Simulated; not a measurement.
# Bi2Te3 (Tellurobismuthite) (001): surface energy and levels, part 2 of 2

The task, for Bi2Te3 (Tellurobismuthite): cut the (001) surface, relax it and get its surface energy and levels.

DFT PBEsol, scalar-relativistic, plane waves, PAW. The steps go on from the part before.

**5. Surface energy and levels of (001)**

γ = (E_slab − N E_bulk) / (2A); here N = 10 and A = 16.63 Å².

|  | as cut | relaxed |
| --- | --- | --- |
| surface energy, mean of both faces | 0.09 J/m² | 0.09 J/m² |
| gap of the slab on the mesh | 0.52 eV | 0.51 eV |
| dipole along +c (e·Å/cell) | 0.000 | 0.000 |

How the layers moved (bottom to top):

| plane | atoms | spacing to the next, as cut (Å) | relaxed (Å) | change (%) | rumpling (Å) |
| --- | --- | --- | --- | --- | --- |
| 1 | Te | 1.723 | 1.697 | -1.5 | 0.000 |
| 2 | Bi | 2.016 | 2.018 | +0.1 | 0.000 |
| 3 | Te | 2.016 | 2.015 | 0.0 | 0.000 |
| 4 | Bi | 1.723 | 1.724 | +0.1 | 0.000 |
| 5 | Te | 2.625 | 2.625 | 0.0 | 0.000 |
| 6 | Te | 1.723 | 1.724 | +0.1 | 0.000 |
| 7 | Bi | 2.016 | 2.015 | 0.0 | 0.000 |
| 8 | Te | 2.016 | 2.018 | +0.1 | 0.000 |
| 9 | Bi | 1.723 | 1.697 | -1.5 | 0.000 |
| 10 | Te |  |  |  | 0.000 |

**6. Outcome**

The summary covers parts 1 to 2.

| quantity | value |
| --- | --- |
| surface energy, (001), cut with Te on top | 0.09 J/m² |

The outermost spacing of (001) contracts by 1.5 %, and relaxation gains 0.002 J/m² a face. The cut goes through weak bonds, and this functional has no dispersion term. Gaps are read on the k points sampled, so a crossing between them can be missed. Spin-orbit coupling is left out, which matters for the bands of Bi, Te.

Wall times, where recorded: PBEsol cell relaxation (5 atoms), 44 s on 4 threads of Arm Neoverse V2; PBEsol single point (2 runs, 5 to 10 atoms), 1.8 to 2 min each on one thread of Intel Xeon at 2.7 GHz; PBEsol relaxation (10 atoms), 6 min on one thread of Intel Xeon at 2.7 GHz. The times give a sense of scale, and aren't a controlled comparison. The hosts were shared, so the times are rough. The program was a development build.
